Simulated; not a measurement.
# YbP: restoring forces, part 2 of 2

Aim: deform YbP (atom 1 (Yb) moved by (0.029, 0.029, 0.029) Å) and compute stress, forces and field gradients with LAPW, PAW and all-electron datasets made for the crystal.

DFT PBE; a database cell (COD). «Crystal datasets» are all-electron PAW datasets made for this crystal. Earlier steps stand in the parts before.

## Step 5: Datasets made for this crystal

input.yaml

```yaml
crystal:
  lattice:
    - [0.0, 2.77575, 2.77575]
    - [2.77575, 0.0, 2.77575]
    - [2.77575, 2.77575, 0.0]
  atoms:
    - { symbol: Yb, position: [0.505200036, 0.505200036, 0.505200036] }
    - { symbol: P, position: [0.0, 0.0, 0.0] }
kpoints:
  mp_grid: { grid: [11, 11, 11] }
scf:
  occupations: { method: fermi_dirac, width: 0.08 }
hamiltonian:
  xc: pbe
  pseudopotentials: { kind: all_electron, datasets: crystal }
output:
  forces: true
  stress: true
  eigenvalues: true
  efg: { contact_densities: true }
```

Standard output:

```text
hamiltonian.pseudopotentials.datasets: crystal makes datasets for this crystal and solves the spheres of its atoms anew in each pass: cutoff 300.0 eV, the density's 1200.0 eV; for an error of 0.50 meV an atom under PBE, 1.0 meV for the cell; an energy difference from a run of another recipe may be off by several times the error for the cell, under r2SCAN by more, where some 0.1 meV an atom stays at smaller errors; P in spheres of 1.371 Å, 5 of its electrons in bands; Yb in spheres of 1.376 Å, 24 of its electrons in bands
Yb: output.efg is read without spin–orbit coupling, which moves field gradients at and beside such atoms by some per cent and up to a factor of two; PAW files take it under magnetization.noncollinear and magnetization.spin_orbit
Engine: dft
Pseudopotentials: kind: all_electron
Pseudopotential: Yb, paw, valence charge 24, recommended cutoff 300 eV (normal), Koelling and Harmon's equation, gaussian nucleus
Pseudopotential: P, paw, valence charge 5, recommended cutoff 300 eV (normal), Koelling and Harmon's equation, gaussian nucleus
Functional definition: PBE
  parameter kappa = 0.804
  parameter beta = 0.06672455060314922
  exchange = pbe_x(kappa = kappa, mu = beta*pi^2/3)
  correlation = pbe_c(beta = beta)
Crystal: 2 atoms, lattice volume = 42.773 Å³
Basis set: ecut = 300 eV, 531 PW (Γ), exchange–correlation on 48×48×48 points (8 copies of the dense FFT grid, shifted against one another)
Bands: 19, of which v1, the nominal top of the filled ones, is band 15 counted from 1 (14 counted from 0)
Symmetry: 6 space group operations
Space group: R3m (ITA 160), of the structure as read, at distance tolerance 3.5e-5 Å
k-points: 146 of 1331 (time reversal used)
Non-local potential: Yb, projectors of the file, l = 0: 2, l = 1: 2, l = 2: 1, l = 3: 2
Non-local potential: P, projectors of the file, l = 0: 1, l = 1: 1
PAW form: soft (Blöchl's): semilocal exchange-correlation on the pseudo side does not see the compensation charge
PAW one-centre angular grid: Yb, 590 points (default); XC on its mesh's 1827 points in the sphere
PAW one-centre angular grid: P, 110 points (default); XC on its mesh's 1991 points in the sphere
Initial density: superposition of atomic densities (neutral atoms: chi_scale 0, normalization atom)
Initial wavefunctions: pseudopotential atomic-orbital guess
Functional: x = pbe(κ = 0.804, μ = 0.2195149727645171), c = pbe(β = 0.06672455060314922)
iter 1 solved again at ethr=1.00e-1 eV; its pass at ethr=1.00e-1 eV (dr2=3.98e1 eV) is discarded
SCF iter   1: F=—  HF=-391860.322126 eV  |F-HF|=—  |Δ(HF+E_count)|=         —  Δρ=3.03e-1  dr2=5.11e1  ethr=1.00e-1  ⟨swp⟩=2.1  Hψ=26743  notcnv=0
automatic band count: the SCF goes on with 23 bands, as 19 were too few: the levels above may hold too much charge
preconditioner: auto → Kerker (q_TF=auto, 2.557 Å⁻¹)  [metal: Δε(μ)=0.011 eV  Ē_g=11.717 eV  σ=0.080 eV  W_gap=0.04  n_scr=14 (ndim 8)  ℏωp=29.5 eV  f_vac=0.000  D(μ)=14.54/eV (n_scr^D=338)]
SCF iter   2: F=—  HF=-391886.323734 eV  |F-HF|=—  |Δ(HF+E_count)|=    2.60e1  Δρ=2.06e-1  dr2=1.66e1  ethr=1.00e-1  ⟨swp⟩=3.0  Hψ=9456  notcnv=0  recentre
SCF iter   3: F=—  HF=-391859.911184 eV  |F-HF|=—  |Δ(HF+E_count)|=    2.64e1  Δρ=1.15e-1  dr2=5.21e0  ethr=5.72e-2  ⟨swp⟩=3.0  Hψ=8395  notcnv=0
SCF iter   4: F=—  HF=-391855.829596 eV  |F-HF|=—  |Δ(HF+E_count)|=    4.08e0  Δρ=7.30e-2  dr2=2.20e0  ethr=1.80e-2  ⟨swp⟩=2.0  Hψ=6716  notcnv=0
SCF iter   5: F=—  HF=-391862.776568 eV  |F-HF|=—  |Δ(HF+E_count)|=    6.95e0  Δρ=3.62e-1  dr2=6.85e1  ethr=7.57e-3  ⟨swp⟩=3.3  Hψ=9576  notcnv=0  recentre
SCF iter   6: F=—  HF=-391854.576783 eV  |F-HF|=—  |Δ(HF+E_count)|=    8.20e0  Δρ=2.61e-2  dr2=5.45e-1  ethr=7.57e-3  ⟨swp⟩=3.0  Hψ=9539  notcnv=0
SCF iter   7: F=—  HF=-391854.538670 eV  |F-HF|=—  |Δ(HF+E_count)|=   3.81e-2  Δρ=1.42e-2  dr2=1.73e-1  ethr=1.88e-3  ⟨swp⟩=3.0  Hψ=6881  notcnv=0  defer=1
SCF iter   8: F=—  HF=-391854.539263 eV  |F-HF|=—  |Δ(HF+E_count)|=   5.93e-4  Δρ=5.39e-3  dr2=2.18e-2  ethr=5.96e-4  ⟨swp⟩=2.3  Hψ=6543  notcnv=0  defer=7
SCF iter   9: F=—  HF=-391854.535884 eV  |F-HF|=—  |Δ(HF+E_count)|=   3.38e-3  Δρ=2.83e-3  dr2=5.03e-3  ethr=7.53e-5  ⟨swp⟩=2.3  Hψ=7966  notcnv=0  defer=8
SCF iter  10: F=—  HF=-391854.549425 eV  |F-HF|=—  |Δ(HF+E_count)|=   1.35e-2  Δρ=1.38e-2  dr2=1.01e-1  ethr=1.73e-5  ⟨swp⟩=3.0  Hψ=7692  notcnv=0  recentre
iter 11 solved again at ethr=5.46e-7 eV; its pass at ethr=1.73e-5 eV (dr2=1.58e-4 eV) is discarded
SCF iter  11: F=—  HF=-391854.536301 eV  |F-HF|=—  |Δ(HF+E_count)|=   1.31e-2  Δρ=7.03e-4  dr2=1.62e-4  ethr=5.46e-7  ⟨swp⟩=2.0  Hψ=14789  notcnv=0
SCF iter  12: F=—  HF=-391854.536263 eV  |F-HF|=—  |Δ(HF+E_count)|=   3.85e-5  Δρ=1.41e-3  dr2=8.48e-4  ethr=5.46e-7  ⟨swp⟩=3.0  Hψ=6241  notcnv=0
SCF iter  13: F=—  HF=-391854.536370 eV  |F-HF|=—  |Δ(HF+E_count)|=   1.07e-4  Δρ=9.31e-4  dr2=4.60e-4  ethr=5.46e-7  ⟨swp⟩=3.0  Hψ=7718  notcnv=0
SCF iter  14: F=—  HF=-391854.536363 eV  |F-HF|=—  |Δ(HF+E_count)|=   6.66e-6  Δρ=5.97e-4  dr2=1.93e-4  ethr=5.46e-7  ⟨swp⟩=2.9  Hψ=5852  notcnv=0
SCF iter  15: F=—  HF=-391854.536340 eV  |F-HF|=—  |Δ(HF+E_count)|=   2.35e-5  Δρ=8.01e-5  dr2=3.57e-6  ethr=5.46e-7  ⟨swp⟩=2.0  Hψ=7585  notcnv=0
SCF iter  16: F=—  HF=-391854.536333 eV  |F-HF|=—  |Δ(HF+E_count)|=   7.02e-6  Δρ=8.33e-5  dr2=3.90e-6  ethr=1.23e-8  ⟨swp⟩=2.0  Hψ=5540  notcnv=0
SCF iter  17: F=—  HF=-391854.536332 eV  |F-HF|=—  |Δ(HF+E_count)|=   3.84e-7  Δρ=1.62e-5  dr2=1.61e-7  ethr=1.23e-8  ⟨swp⟩=2.0  Hψ=5540  notcnv=0
SCF iter  18: F=—  HF=-391854.536332 eV  |F-HF|=—  |Δ(HF+E_count)|=   7.45e-9  Δρ=1.37e-5  dr2=1.08e-7  ethr=5.56e-10  ⟨swp⟩=2.0  Hψ=5540  notcnv=0
SCF iter  19: F=-391854.536332 eV  HF=-391854.536332 eV  |F-HF|=6.40e-10  |Δ(HF+E_count)|=   1.29e-8  Δρ=7.97e-7  dr2=3.51e-10  ethr=3.73e-10  ⟨swp⟩=2.0  Hψ=5540  notcnv=0
SCF 1 converged in 19 iterations: F = -391854.536335 eV  dr2 = 3.51e-10
  Residual-converged pass: ⟨swp⟩=3.2  Hψ=6755  notcnv=0  max |occ|·‖R‖ = 5.2e-6 eV (tolerance 5.3e-6 eV)  dr2=2.94e-10  dr2_onsite=1.71e-9  max |Δocc| = 2.4e-11
SCF converged after 19 iterations
Free energy (F): -391854.536335 eV
Harris-Foulkes:  -391854.536335 eV  (|F-HF|=6.40e-10)
Internal energy: -391854.447861 eV  (E = F + TS)
E sigma→0 (E₀):  -391854.492098 eV
Entropy (-TS):   -0.088474 eV (-44.237 meV/atom)
Past the cutoff: the bands carry plane waves up to 1.75 times it, of which those up to 1.5 times it add -0.000524 eV an atom, each by itself; the spheres take 0.000147 eV an atom off the energy for waves past 1.75 times it
By the cutoff:   a pressure is off by up to 0.005 GPa (1.2 times the spheres' own share and the shells' term, over an atom's volume, and 0.004 GPa: a bound that held against runs at twice the plane waves)
Past the cutoffs: a stress includes 0.0018 GPa for waves and charges beyond them, in addition to the slope of what the spheres take
In the spheres:  the bands' charges fall short by 2.4e-6 e at most (sound up to 1e-3)
Fermi energy:    12.866611 eV
--- Per-component energies (eV) ---
  The terms above E_closure are by the made datasets' own strengths, without shells solved beside the bands.
--- Forces (eV/Å), atoms counted from 1 ---
  atom   1  Yb    -0.17327893    -0.17327893    -0.17327893
  atom   2  P      0.17327895     0.17327895     0.17327895
  max |Σ_I F_I| component: 2.59e-8 eV/Å
--- Stress (GPa, compression-positive) ---
        2.593763      -0.032169      -0.032169
       -0.032169       2.593763      -0.032169
       -0.032169      -0.032169       2.593763
  P = ⅓ Tr σ = 2.5938 GPa (25.938 kbar)
--- PAW observables at the nuclei: V_zz in 10²¹ V/m², potentials from the cell's mean, atoms counted from 1 ---
  atom   1  Yb V_zz =    +0.087107   η = 0.0000   by run symmetry: allowed
            electrostatic potential = -13559.771098 V   contact ρ = 6426353.658986 e/Å³
  atom   2  P  V_zz =    +0.025455   η = 0.0000   by run symmetry: allowed
            electrostatic potential = -1499.801844 V   contact ρ = 16033.360459 e/Å³
--- Band table (eV; the first three rows and the last of 146) ---
  k-point 0: bands = ["-38.1012", "-10.2137", "-10.2137", "-10.2135", "2.5385", "12.0345", "12.0345", "12.0347", "12.4178", "12.4714", "12.4717", "12.4717", "14.2950", "14.3044", "14.3044", "15.7001", "15.7001", "15.7299", "16.6346", "16.6346"]
  k-point 1: bands = ["-38.1006", "-10.2342", "-10.2157", "-10.2154", "2.6544", "11.9341", "12.0219", "12.0229", "12.4193", "12.4637", "12.4640", "12.4719", "13.6215", "13.8963", "13.9160", "15.8952", "15.9094", "15.9772", "17.1746", "17.1847"]
  k-point 2: bands = ["-38.0990", "-10.2885", "-10.2210", "-10.2207", "2.9842", "11.4385", "11.9751", "11.9766", "12.4217", "12.4448", "12.4453", "12.4726", "12.8239", "13.2452", "13.2546", "16.1859", "16.3888", "16.3977", "18.3571", "18.3667"]
  k-point 145: bands = ["-38.0934", "-10.4532", "-10.2516", "-10.2411", "4.4278", "8.9188", "11.4822", "11.5628", "12.3678", "12.3847", "12.3887", "12.4179", "12.4244", "12.4854", "12.4931", "17.7300", "18.6493", "18.9558", "19.5531", "21.1115"]
```

It took 69 s on 1 thread, shared host.

This run gives: pressure 2.59 GPa; no gap; largest force 0.300 eV/Å; Vzz Yb1 0.09 (η = 0.00), P2 0.03 (η = 0.00) (10²¹ V/m²).

## Step 6: Stress and forces compared

Stress (GPa, compression positive):

```csv
method,xx,yy,zz,yz,xz,xy
LAPW,2.59,2.59,2.59,-0.03,-0.03,-0.03
PAW,2.60,2.60,2.60,-0.03,-0.03,-0.03
crystal datasets,2.59,2.59,2.59,-0.03,-0.03,-0.03
```

Forces (eV/Å):

```csv
atom,LAPW x,LAPW y,LAPW z,PAW x,PAW y,PAW z,crystal datasets x,crystal datasets y,crystal datasets z
Yb1,-0.173,-0.173,-0.173,-0.173,-0.173,-0.173,-0.173,-0.173,-0.173
P2,0.173,0.173,0.173,0.173,0.173,0.173,0.173,0.173,0.173
```

| method | pressure (GPa) | largest force (eV/Å) | Vzz Yb1 (10²¹ V/m²) | Vzz P2 (10²¹ V/m²) | SCF cycles, all passes | time |
| --- | --- | --- | --- | --- | --- | --- |
| LAPW | 2.59 | 0.300 | – | – | 18 | 2.6 min |
| PAW | 2.60 | 0.300 | 0.10 | 0.03 | 6 | 12 s |
| crystal datasets | 2.59 | 0.300 | 0.09 | 0.03 | 19 | 69 s |

## Step 7: Summary of results

This closing draws on all 2 parts.

| quantity | value |
| --- | --- |
| pressure | LAPW 2.59, PAW 2.60, crystal datasets 2.59 GPa |
| largest shear or deviatoric stress (LAPW) | 0.03 GPa |
| force on Yb1 along the move | -0.300 eV/Å |

What this shows: The force on Yb1 points against the move, a stiffness of 6.00 eV/Å² with all periodic images moving together. No run of the undeformed cell stands beside it, so the pressure holds what the given cell had before the change. PAW: stress within 0.01 GPa of LAPW, forces within 1 meV/Å. Crystal datasets: stress within 0.01 GPa of LAPW, forces within 1 meV/Å. No U acts on the open f shell, so these are results of the method and may differ from the real material's. Spin-orbit coupling is left out, though the cell holds Yb; in elements this heavy it can shift bands and gaps by tenths of an eV.
